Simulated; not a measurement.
# C₂H₁₂B₂N₂: a spread of methods and bases

Aim: run C₂H₁₂B₂N₂ under a spread of inputs, and see what each costs and gives.

Program: an electronic-structure code, Gaussian basis. Level of theory: the settings change from run to run. These are calculated values, not measurements.

1 further run of the same task is left out (it didn't finish). Runs told in other sessions of the task aren't counted.

### Step 1. The molecule

An earlier PBE0-D4 in a triple-zeta def2 set relaxation fixed the geometry.

18 atoms, charge 0, spin multiplicity 1.

Atoms are counted from 1 here; the program's logs count them from 0.

Bond lengths: C1–B2 1.594 Å, C1–H7 1.099 Å, C1–H8 1.095 Å, C1–H9 1.095 Å, B2–N3 1.605 Å, B2–N6 1.605 Å, B2–H10 1.211 Å, N3–B4 1.605 Å, N3–H11 1.013 Å, N3–H12 1.010 Å, B4–C5 1.594 Å, B4–N6 1.605 Å, B4–H13 1.211 Å, C5–H14 1.095 Å, C5–H15 1.095 Å, C5–H16 1.099 Å, N6–H17 1.010 Å, N6–H18 1.013 Å. Angles: B2–C1–H7 112.9°, B2–C1–H8 111.5°, B2–C1–H9 111.5°, H7–C1–H8 107.0°, H7–C1–H9 107.0°, H8–C1–H9 106.5°, C1–B2–N3 113.3°, C1–B2–N6 113.3°, C1–B2–H10 116.0°, N3–B2–N6 91.8°, N3–B2–H10 109.9°, N6–B2–H10 109.9°, B2–N3–B4 88.1°, B2–N3–H11 114.5°, B2–N3–H12 115.2°, B4–N3–H11 114.5°, B4–N3–H12 115.2°, H11–N3–H12 108.4° and more.

### Step 2. B2PLYP/STO-3G

in.yaml reads:

```yaml
crystal:
  periodic: [false, false, false]
  atoms:
    - {symbol: C, position_ang: [-0.160666, -1.405900, 1.673217]}
    - {symbol: B, position_ang: [0.828384, -0.533941, 0.777436]}
    - {symbol: N, position_ang: [0.623633, -0.758755, -0.798455]}
    - {symbol: B, position_ang: [0.276281, 0.803374, -0.921013]}
    - {symbol: C, position_ang: [-1.187792, 1.082046, -1.486507]}
    - {symbol: N, position_ang: [0.393650, 1.007045, 0.666636]}
    - {symbol: H, position_ang: [-1.213364, -1.298007, 1.377992]}
    - {symbol: H, position_ang: [0.079950, -2.472500, 1.615526]}
    - {symbol: H, position_ang: [-0.094997, -1.128735, 2.730443]}
    - {symbol: H, position_ang: [2.004312, -0.611351, 1.055318]}
    - {symbol: H, position_ang: [-0.139729, -1.379206, -1.038836]}
    - {symbol: H, position_ang: [1.446655, -1.057620, -1.301309]}
    - {symbol: H, position_ang: [1.180531, 1.384082, -1.478800]}
    - {symbol: H, position_ang: [-1.271314, 0.800601, -2.541339]}
    - {symbol: H, position_ang: [-1.446254, 2.144329, -1.426377]}
    - {symbol: H, position_ang: [-1.968336, 0.530711, -0.944517]}
    - {symbol: H, position_ang: [1.090919, 1.673690, 0.964880]}
    - {symbol: H, position_ang: [-0.479765, 1.231538, 1.127305]}
basis:
  gaussian: {orbitals: STO-3G}
hamiltonian: {xc: {name: B2PLYP}}
output: {forces: true}
```

The run is started by

```console
$ dft run in.yaml --threads 4 --pin off --events-out ev --progress --plain --max-ram 11315MiB
```

The log of the run:

```text
Functional definition: B2PLYP
  name "B2PLYP"
  cite "Grimme, J. Chem. Phys. 124, 034108 (2006) doi:10.1063/1.2148954"
  cite "Becke, Phys. Rev. A 38, 3098 (1988) doi:10.1103/PhysRevA.38.3098"
  cite "Lee, Yang & Parr, Phys. Rev. B 37, 785 (1988) doi:10.1103/PhysRevB.37.785"
  parameter a = 0.53
  parameter c = 0.27
  exchange = (1 - a)*b88_x + a*exact_x
  correlation = (1 - c)*lyp_c + c*(mp2_os + mp2_ss)
592 factors; integrals over basis functions are off by at most 8.6e-5 eV
mean field evaluation 1: about -6509.7314 eV, gradient 1.3e1 eV
mean field evaluation 2: about -6509.8218 eV, gradient 1.3e1 eV
mean field evaluation 4: about -6510.5257 eV, gradient 1.3e0 eV
mean field evaluation 8: about -6510.5298 eV, gradient 4.7e-3 eV
mean field -6510.52980067 eV, -239.2575571790 hartree, gradient 7.2e-7 eV, S^2 0.000000; 0 other end points of the search recorded, 0 dependent functions left out
6 core orbitals not correlated: weight in the atoms' cores, before any rotation towards them, 1.000 or more for the frozen orbitals, at most 0.000 for the correlated occupied ones
reference -6510.52994784 eV, -239.2575625873 hartree; 18, 18 occupied and 18, 18 virtual orbitals, 592 factors
second order -9.81677031 eV of doubles, -0.00000000 eV of singles
the calculation of the forces begins
mean field evaluation 16: about -6510.5298 eV, gradient 7.2e-7 eV
Total energy: -6513.18047582 eV, -239.3549676941 hartree
Atom 0 at    -0.160666    -1.405900     1.673217 Å, force    -0.227670    -0.109595     0.095740 eV/Å
Atom 1 at     0.828384    -0.533941     0.777436 Å, force     1.414070    -0.252447     0.527088 eV/Å
Atom 2 at     0.623633    -0.758755    -0.798455 Å, force    -0.253014     1.859918     1.546273 eV/Å
Atom 3 at     0.276281     0.803374    -0.921013 Å, force     0.967295     0.829884    -0.846652 eV/Å
Atom 4 at    -1.187792     1.082046    -1.486507 Å, force    -0.268390    -0.011182    -0.029596 eV/Å
Atom 5 at     0.393650     1.007045     0.666636 Å, force     0.232444    -1.864736    -1.543322 eV/Å
Atom 6 at    -1.213364    -1.298007     1.377992 Å, force    -0.079521     0.013595    -0.028865 eV/Å
Atom 7 at     0.079950    -2.472500     1.615526 Å, force     0.049985    -0.159197    -0.028168 eV/Å
Atom 8 at    -0.094997    -1.128735     2.730443 Å, force     0.021239     0.062677     0.155716 eV/Å
Atom 9 at     2.004312    -0.611351     1.055318 Å, force    -0.980548     0.063091    -0.230048 eV/Å
Atom 10 at    -0.139729    -1.379206    -1.038836 Å, force    -1.261829    -1.122700    -0.473871 eV/Å
Atom 11 at     1.446655    -1.057620    -1.301309 Å, force     1.461089    -0.612824    -0.957441 eV/Å
Atom 12 at     1.180531     1.384082    -1.478800 Å, force    -0.754906    -0.483548     0.463266 eV/Å
Atom 13 at    -1.271314     0.800601    -2.541339 Å, force     0.007113    -0.055645    -0.159679 eV/Å
Atom 14 at    -1.446254     2.144329    -1.426377 Å, force    -0.021372     0.165956     0.024426 eV/Å
Atom 15 at    -1.968336     0.530711    -0.944517 Å, force    -0.054856    -0.046114     0.046934 eV/Å
Atom 16 at     1.090919     1.673690     0.964880 Å, force     1.217000     1.260648     0.596984 eV/Å
Atom 17 at    -0.479765     1.231538     1.127305 Å, force    -1.468126     0.462218     0.841215 eV/Å
Dipole moment:    -0.043688    -0.010610     0.005838 e Å
```

Wall time 2.1 s (4 threads of Intel Xeon Platinum 8375C at 2.90GHz, shared host).

Largest force 2.432 eV/Å, dipole 0.22 D.

### Step 3. RPA/6-31G*

Set apart from the defaults: coordinates scaled by 0.96, correlated electrons set to outside_noble_gas.

in.yaml reads:

```yaml
crystal:
  periodic: [false, false, false]
  atoms:
    - {symbol: C, position_ang: [-0.154239, -1.349664, 1.606288]}
    - {symbol: B, position_ang: [0.795248, -0.512583, 0.746339]}
    - {symbol: N, position_ang: [0.598688, -0.728404, -0.766516]}
    - {symbol: B, position_ang: [0.265230, 0.771239, -0.884172]}
    - {symbol: C, position_ang: [-1.140280, 1.038765, -1.427047]}
    - {symbol: N, position_ang: [0.377904, 0.966763, 0.639970]}
    - {symbol: H, position_ang: [-1.164830, -1.246087, 1.322873]}
    - {symbol: H, position_ang: [0.076752, -2.373600, 1.550905]}
    - {symbol: H, position_ang: [-0.091197, -1.083585, 2.621225]}
    - {symbol: H, position_ang: [1.924139, -0.586897, 1.013105]}
    - {symbol: H, position_ang: [-0.134140, -1.324038, -0.997282]}
    - {symbol: H, position_ang: [1.388789, -1.015316, -1.249257]}
    - {symbol: H, position_ang: [1.133310, 1.328719, -1.419648]}
    - {symbol: H, position_ang: [-1.220462, 0.768576, -2.439685]}
    - {symbol: H, position_ang: [-1.388403, 2.058556, -1.369322]}
    - {symbol: H, position_ang: [-1.889602, 0.509482, -0.906736]}
    - {symbol: H, position_ang: [1.047282, 1.606742, 0.926285]}
    - {symbol: H, position_ang: [-0.460575, 1.182277, 1.082213]}
basis:
  gaussian: {orbitals: "6-31G*"}
hamiltonian: {xc: {name: PBE}}
correlation: {method: rpa, electrons: outside_noble_gas}
```

The command is unchanged.

The log of the run:

```text
Functional definition: PBE
  name "PBE"
  cite "Perdew, Burke & Ernzerhof, Phys. Rev. Lett. 77, 3865 (1996) doi:10.1103/PhysRevLett.77.3865"
  parent pbe
  parameter kappa = 0.804
  parameter beta = 0.06672455060314922
  exchange = pbe_x(kappa = kappa, mu = beta*pi^2/3)
  correlation = pbe_c(beta = beta)
1220 factors; integrals over basis functions are off by at most 1.1e-3 eV
mean field evaluation 1: about -6575.2452 eV, gradient 9.4e1 eV
mean field evaluation 2: about -6575.2303 eV, gradient 9.4e1 eV
mean field evaluation 4: about -6594.2667 eV, gradient 1.5e1 eV
mean field evaluation 8: about -6594.7505 eV, gradient 2.8e-1 eV
mean field evaluation 16: about -6594.7511 eV, gradient 5.0e-6 eV
mean field -6594.75106209 eV, -242.3526314490 hartree, gradient 5.0e-6 eV, S^2 0.000000; 0 other end points of the search recorded, 0 dependent functions left out
6 core orbitals not correlated: weight in the atoms' cores, before any rotation towards them, 1.000 or more for the frozen orbitals, at most 0.000 for the correlated occupied ones
reference -6558.44125286 eV, -241.0182705713 hartree; 18, 18 occupied and 90, 90 virtual orbitals, 1220 factors
Total energy: -6592.47755392 eV, -242.2690815648 hartree
```

It took 1.8 s on 4 threads of Intel Xeon Platinum 8375C at 2.90GHz, shared host.

### Step 4. wB97X-V/6-31G*

This run has charge +1, multiplicity 2, restricted open-shell orbitals.

in.yaml reads:

```yaml
crystal:
  periodic: [false, false, false]
  atoms:
    - {symbol: C, position_ang: [-0.160666, -1.405900, 1.673217]}
    - {symbol: B, position_ang: [0.828384, -0.533941, 0.777436]}
    - {symbol: N, position_ang: [0.623633, -0.758755, -0.798455]}
    - {symbol: B, position_ang: [0.276281, 0.803374, -0.921013]}
    - {symbol: C, position_ang: [-1.187792, 1.082046, -1.486507]}
    - {symbol: N, position_ang: [0.393650, 1.007045, 0.666636]}
    - {symbol: H, position_ang: [-1.213364, -1.298007, 1.377992]}
    - {symbol: H, position_ang: [0.079950, -2.472500, 1.615526]}
    - {symbol: H, position_ang: [-0.094997, -1.128735, 2.730443]}
    - {symbol: H, position_ang: [2.004312, -0.611351, 1.055318]}
    - {symbol: H, position_ang: [-0.139729, -1.379206, -1.038836]}
    - {symbol: H, position_ang: [1.446655, -1.057620, -1.301309]}
    - {symbol: H, position_ang: [1.180531, 1.384082, -1.478800]}
    - {symbol: H, position_ang: [-1.271314, 0.800601, -2.541339]}
    - {symbol: H, position_ang: [-1.446254, 2.144329, -1.426377]}
    - {symbol: H, position_ang: [-1.968336, 0.530711, -0.944517]}
    - {symbol: H, position_ang: [1.090919, 1.673690, 0.964880]}
    - {symbol: H, position_ang: [-0.479765, 1.231538, 1.127305]}
basis:
  gaussian: {orbitals: "6-31G*"}
total_charge: 1
magnetization: {spin_polarized: false, initial_magnetization: 1}
hamiltonian: {xc: {name: wB97X-V}}
output: {forces: true}
```

Same command.

The log of the run:

```text
Functional definition: wB97X-V
  name "wB97X-V"
  cite "Mardirossian & Head-Gordon, Phys. Chem. Chem. Phys. 16, 9904 (2014) doi:10.1039/C3CP54374A"
  cite "Becke, J. Chem. Phys. 107, 8554 (1997) doi:10.1063/1.475007"
  cite "Vydrov & Van Voorhis, J. Chem. Phys. 133, 244103 (2010) doi:10.1063/1.3521275"
  parameter omega = 0.3/bohr
  parameter cx = 0.167
  parameter cx1 = 0.603
  parameter cx2 = 1.194
  parameter css0 = 0.556
  parameter css1 = -0.257
  parameter cos0 = 1.219
  parameter cos1 = -1.850
  parameter b = 6.0
  parameter c = 0.01
  exchange = spin_sum(e_x_unif_sr(omega)*poly(b97_u_x, 1 - cx, cx1, cx2)) + cx*exact_x_sr(omega) + exact_x_lr(omega)
  correlation = spin_sum(e_c_pw_same_spin*poly(b97_u_same, css0, css1))
      + integral(e_c_pw_opposite_spin*poly(b97_u_opposite, cos0, cos1)) + vv10(b, c)
1230 factors; integrals over basis functions are off by at most 6.6e-4 eV
350 factors; integrals over basis functions are off by at most 3.6e-6 eV
mean field evaluation 1: about -6583.9844 eV, gradient 6.6e1 eV
mean field evaluation 2: about -6584.2141 eV, gradient 6.6e1 eV
mean field evaluation 4: about -6593.2172 eV, gradient 4.1e0 eV
mean field evaluation 8: about -6593.2745 eV, gradient 1.0e0 eV
mean field evaluation 16: about -6593.6700 eV, gradient 6.2e0 eV
mean field evaluation 32: about -6148.2768 eV, gradient 3.1e2 eV
mean field -6593.83060109 eV, -242.3188051313 hartree, gradient 2.3e-5 eV, S^2 0.750000; 4 other end points of the search recorded, 0 dependent functions left out
the calculation of the forces begins
reference -6593.83059962 eV, -242.3188050772 hartree; 24, 23 occupied and 90, 91 virtual orbitals, 1230 factors
Total energy: -6593.83059962 eV, -242.3188050772 hartree
Atom 0 at    -0.160666    -1.405900     1.673217 Å, force    -1.093769     0.067928    -0.253480 eV/Å
Atom 1 at     0.828384    -0.533941     0.777436 Å, force     0.278708     0.000015     0.043214 eV/Å
Atom 2 at     0.623633    -0.758755    -0.798455 Å, force     0.069216    -0.674630    -0.554054 eV/Å
Atom 3 at     0.276281     0.803374    -0.921013 Å, force     0.228278     0.122249    -0.111701 eV/Å
Atom 4 at    -1.187792     1.082046    -1.486507 Å, force    -0.844185    -0.536700     0.514276 eV/Å
Atom 5 at     0.393650     1.007045     0.666636 Å, force    -0.105286     0.666657     0.559503 eV/Å
Atom 6 at    -1.213364    -1.298007     1.377992 Å, force    -0.162934    -0.131498     0.132882 eV/Å
Atom 7 at     0.079950    -2.472500     1.615526 Å, force     0.233938    -0.068456    -0.309064 eV/Å
Atom 8 at    -0.094997    -1.128735     2.730443 Å, force     0.179699     0.348274     0.036622 eV/Å
Atom 9 at     2.004312    -0.611351     1.055318 Å, force     0.261098     0.470824    -0.526336 eV/Å
Atom 10 at    -0.139729    -1.379206    -1.038836 Å, force    -0.364943    -0.336728    -0.146534 eV/Å
Atom 11 at     1.446655    -1.057620    -1.301309 Å, force     0.468961    -0.178910    -0.293291 eV/Å
Atom 12 at     1.180531     1.384082    -1.478800 Å, force     0.567125    -0.270622     0.414733 eV/Å
Atom 13 at    -1.271314     0.800601    -2.541339 Å, force     0.301363    -0.231927    -0.101524 eV/Å
Atom 14 at    -1.446254     2.144329    -1.426377 Å, force     0.247271     0.184679     0.244307 eV/Å
Atom 15 at    -1.968336     0.530711    -0.944517 Å, force    -0.232035     0.035902    -0.079761 eV/Å
Atom 16 at     1.090919     1.673690     0.964880 Å, force     0.395147     0.387965     0.177010 eV/Å
Atom 17 at    -0.479765     1.231538     1.127305 Å, force    -0.427653     0.144978     0.253199 eV/Å
Dipole moment:     0.103910     0.025146    -0.013980 e Å
```

It took 17 s on 4 threads of Intel Xeon Platinum 8375C at 2.90GHz, shared host; peak memory 0.65 GiB.

Largest force 1.125 eV/Å.

### Step 5. B2GP-PLYP/aug-pcseg-2

Set apart from the defaults: density fitting with cc-pVTZ-jkfit.

in.yaml, as its differences from that of step 4:

```diff
@@ -22,6 +22,4 @@
 basis:
-  gaussian: {orbitals: "6-31G*"}
-total_charge: 1
-magnetization: {spin_polarized: false, initial_magnetization: 1}
-hamiltonian: {xc: {name: wB97X-V}}
+  gaussian: {orbitals: aug-pcseg-2, fitting: {mean_field: cc-pVTZ-jkfit}}
+hamiltonian: {xc: {name: B2GP-PLYP}}
 output: {forces: true}
```

Same command.

The log of the run:

```text
Functional definition: B2GP-PLYP
  name "B2GP-PLYP"
  cite "Karton, Tarnopolsky, Lamère, Schatz & Martin, J. Phys. Chem. A 112, 12868 (2008) doi:10.1021/jp801805p"
  cite "Becke, Phys. Rev. A 38, 3098 (1988) doi:10.1103/PhysRevA.38.3098"
  cite "Lee, Yang & Parr, Phys. Rev. B 37, 785 (1988) doi:10.1103/PhysRevB.37.785"
  parameter a = 0.65
  parameter c = 0.36
  exchange = (1 - a)*b88_x + a*exact_x
  correlation = (1 - c)*lyp_c + c*(mp2_os + mp2_ss)
834 factors; integrals over basis functions are off by at most 7.8e-1 eV
mean field evaluation 1: about -6577.2218 eV, gradient 7.4e1 eV
mean field evaluation 2: about -6577.2230 eV, gradient 7.4e1 eV
mean field evaluation 4: about -6589.1329 eV, gradient 5.6e0 eV
mean field evaluation 8: about -6589.2138 eV, gradient 1.0e-1 eV
mean field evaluation 16: about -6589.2138 eV, gradient 5.6e-6 eV
mean field -6589.21379963 eV, -242.1491408070 hartree, gradient 5.6e-6 eV, S^2 0.000000; 0 other end points of the search recorded, 0 dependent functions left out
6 core orbitals not correlated: weight in the atoms' cores, before any rotation towards them, 1.000 or more for the frozen orbitals, at most 0.000 for the correlated occupied ones
reference -6589.21397707 eV, -242.1491473278 hartree; 18, 18 occupied and 528, 528 virtual orbitals, 834 factors
second order -32.14605328 eV of doubles, -0.00000000 eV of singles
the calculation of the forces begins
Total energy: -6600.78655625 eV, -242.5744317685 hartree
Atom 0 at    -0.160666    -1.405900     1.673217 Å, force    -0.113890    -0.106880     0.110436 eV/Å
Atom 1 at     0.828384    -0.533941     0.777436 Å, force     0.236930    -0.072916     0.125762 eV/Å
Atom 2 at     0.623633    -0.758755    -0.798455 Å, force    -0.010833    -0.163159    -0.125328 eV/Å
Atom 3 at     0.276281     0.803374    -0.921013 Å, force     0.138865     0.164840    -0.175481 eV/Å
Atom 4 at    -1.187792     1.082046    -1.486507 Å, force    -0.173268     0.036804    -0.072336 eV/Å
Atom 5 at     0.393650     1.007045     0.666636 Å, force    -0.051096     0.148342     0.133789 eV/Å
Atom 6 at    -1.213364    -1.298007     1.377992 Å, force     0.162606    -0.012970     0.041141 eV/Å
Atom 7 at     0.079950    -2.472500     1.615526 Å, force    -0.039582     0.156985     0.007031 eV/Å
Atom 8 at    -0.094997    -1.128735     2.730443 Å, force    -0.013836    -0.039909    -0.156514 eV/Å
Atom 9 at     2.004312    -0.611351     1.055318 Å, force    -0.190032     0.018851    -0.052592 eV/Å
Atom 10 at    -0.139729    -1.379206    -1.038836 Å, force     0.121498     0.079831     0.023312 eV/Å
Atom 11 at     1.446655    -1.057620    -1.301309 Å, force    -0.121482     0.030311     0.063375 eV/Å
Atom 12 at     1.180531     1.384082    -1.478800 Å, force    -0.141306    -0.099410     0.096855 eV/Å
Atom 13 at    -1.271314     0.800601    -2.541339 Å, force     0.009109     0.038847     0.157010 eV/Å
Atom 14 at    -1.446254     2.144329    -1.426377 Å, force     0.035065    -0.158220    -0.006311 eV/Å
Atom 15 at    -1.968336     0.530711    -0.944517 Å, force     0.123360     0.082118    -0.079651 eV/Å
Atom 16 at     1.090919     1.673690     0.964880 Å, force    -0.106442    -0.085479    -0.032718 eV/Å
Atom 17 at    -0.479765     1.231538     1.127305 Å, force     0.134335    -0.017986    -0.057780 eV/Å
Dipole moment:    -0.043217    -0.010491     0.005786 e Å
```

Wall time 44 s (4 threads of Intel Xeon Platinum 8375C at 2.90GHz, shared host); peak memory 2 GiB.

Largest force 0.278 eV/Å, dipole 0.22 D.

### Step 6. r2SCAN/ANO-RCC-VTZP

Options: unrestricted orbitals, a point charge of 0.50 e beside it, rVV10 dispersion.

in.yaml, as its differences from that of step 5:

```diff
@@ -22,4 +22,5 @@
 basis:
-  gaussian: {orbitals: aug-pcseg-2, fitting: {mean_field: cc-pVTZ-jkfit}}
-hamiltonian: {xc: {name: B2GP-PLYP}}
+  gaussian: {orbitals: ANO-RCC-VTZP, point_charges: [{charge: 0.50, position_ang: [4.615, -0.029, -0.406]}]}
+magnetization: {spin_polarized: true, initial_magnetization: 0}
+hamiltonian: {xc: {name: r2SCAN}, dispersion: rvv10}
 output: {forces: true}
```

Launched as before.

The log of the run:

```text
Functional definition: r2SCAN+rVV10
  name "r2SCAN+rVV10"
  cite "Furness, Kaplan, Ning, Perdew & Sun, J. Phys. Chem. Lett. 11, 8208 (2020) doi:10.1021/acs.jpclett.0c02405"
  cite "Furness, Kaplan, Ning, Perdew & Sun, J. Phys. Chem. Lett. 11, 9248 (2020) doi:10.1021/acs.jpclett.0c03077"
  cite "Vydrov & Van Voorhis, J. Chem. Phys. 133, 244103 (2010) doi:10.1063/1.3521275"
  cite "Sabatini, Gorni & de Gironcoli, Phys. Rev. B 87, 041108(R) (2013) doi:10.1103/PhysRevB.87.041108"
  cite "Ning et al., Phys. Rev. B 106, 075422 (2022) doi:10.1103/PhysRevB.106.075422"
  parent "r2scan"
  parameter k0 = 0.174
  parameter k1 = 0.065
  parameter a1 = 4.9479
  exchange = r2scan_x(k0 = k0, k1 = k1, a1 = a1)
  correlation = r2scan_c + rvv10(11.95, 0.0093)
2148 factors; their error is unknown
mean field evaluation 1: about -6584.5878 eV, gradient 7.0e1 eV
mean field evaluation 2: about -6558.5082 eV, gradient 9.9e1 eV
mean field evaluation 4: about -6605.3520 eV, gradient 5.8e0 eV
mean field evaluation 8: about -6605.5181 eV, gradient 7.5e-2 eV
mean field evaluation 16: about -6605.4747 eV, gradient 1.1e-4 eV
mean field -6605.47470644 eV, -242.7467181102 hartree, gradient 3.1e-5 eV, S^2 0.000000; 0 other end points of the search recorded, 0 dependent functions left out
the calculation of the forces begins
reference -6605.47473634 eV, -242.7467192090 hartree; 24, 24 occupied and 324, 324 virtual orbitals, 2148 factors
Total energy: -6605.47473634 eV, -242.7467192090 hartree
Relativity: scalar
Atom 0 at    -0.160666    -1.405900     1.673217 Å, force     0.126994     0.007180    -0.002282 eV/Å
Atom 1 at     0.828384    -0.533941     0.777436 Å, force    -0.276423    -0.055254     0.094542 eV/Å
Atom 2 at     0.623633    -0.758755    -0.798455 Å, force     0.106842    -0.127907    -0.054289 eV/Å
Atom 3 at     0.276281     0.803374    -0.921013 Å, force    -0.181773     0.164841    -0.148868 eV/Å
Atom 4 at    -1.187792     1.082046    -1.486507 Å, force     0.088979    -0.002502     0.000003 eV/Å
Atom 5 at     0.393650     1.007045     0.666636 Å, force     0.097335     0.043446     0.086079 eV/Å
Atom 6 at    -1.213364    -1.298007     1.377992 Å, force     0.057308     0.017098    -0.011434 eV/Å
Atom 7 at     0.079950    -2.472500     1.615526 Å, force    -0.026052     0.016951     0.011846 eV/Å
Atom 8 at    -0.094997    -1.128735     2.730443 Å, force    -0.016618    -0.015445    -0.026209 eV/Å
Atom 9 at     2.004312    -0.611351     1.055318 Å, force     0.238911     0.013365    -0.014482 eV/Å
Atom 10 at    -0.139729    -1.379206    -1.038836 Å, force    -0.022798    -0.041157    -0.018266 eV/Å
Atom 11 at     1.446655    -1.057620    -1.301309 Å, force    -0.118496    -0.074361    -0.076115 eV/Å
Atom 12 at     1.180531     1.384082    -1.478800 Å, force     0.087073    -0.007384     0.004338 eV/Å
Atom 13 at    -1.271314     0.800601    -2.541339 Å, force    -0.012327     0.011034     0.027960 eV/Å
Atom 14 at    -1.446254     2.144329    -1.426377 Å, force    -0.000078    -0.035465    -0.004090 eV/Å
Atom 15 at    -1.968336     0.530711    -0.944517 Å, force     0.030743     0.009181    -0.005290 eV/Å
Atom 16 at     1.090919     1.673690     0.964880 Å, force    -0.072641     0.062020     0.041975 eV/Å
Atom 17 at    -0.479765     1.231538     1.127305 Å, force    -0.027220     0.011899     0.028936 eV/Å
Dipole moment:    -0.297547    -0.014315     0.030263 e Å
```

Wall time 25 s (4 threads of Intel Xeon Platinum 8375C at 2.90GHz, shared host); peak memory 1.2 GiB.

Largest force 0.297 eV/Å, dipole 1.44 D, ⟨S²⟩ 0.000.

(Part 1 of 2 ends here.)
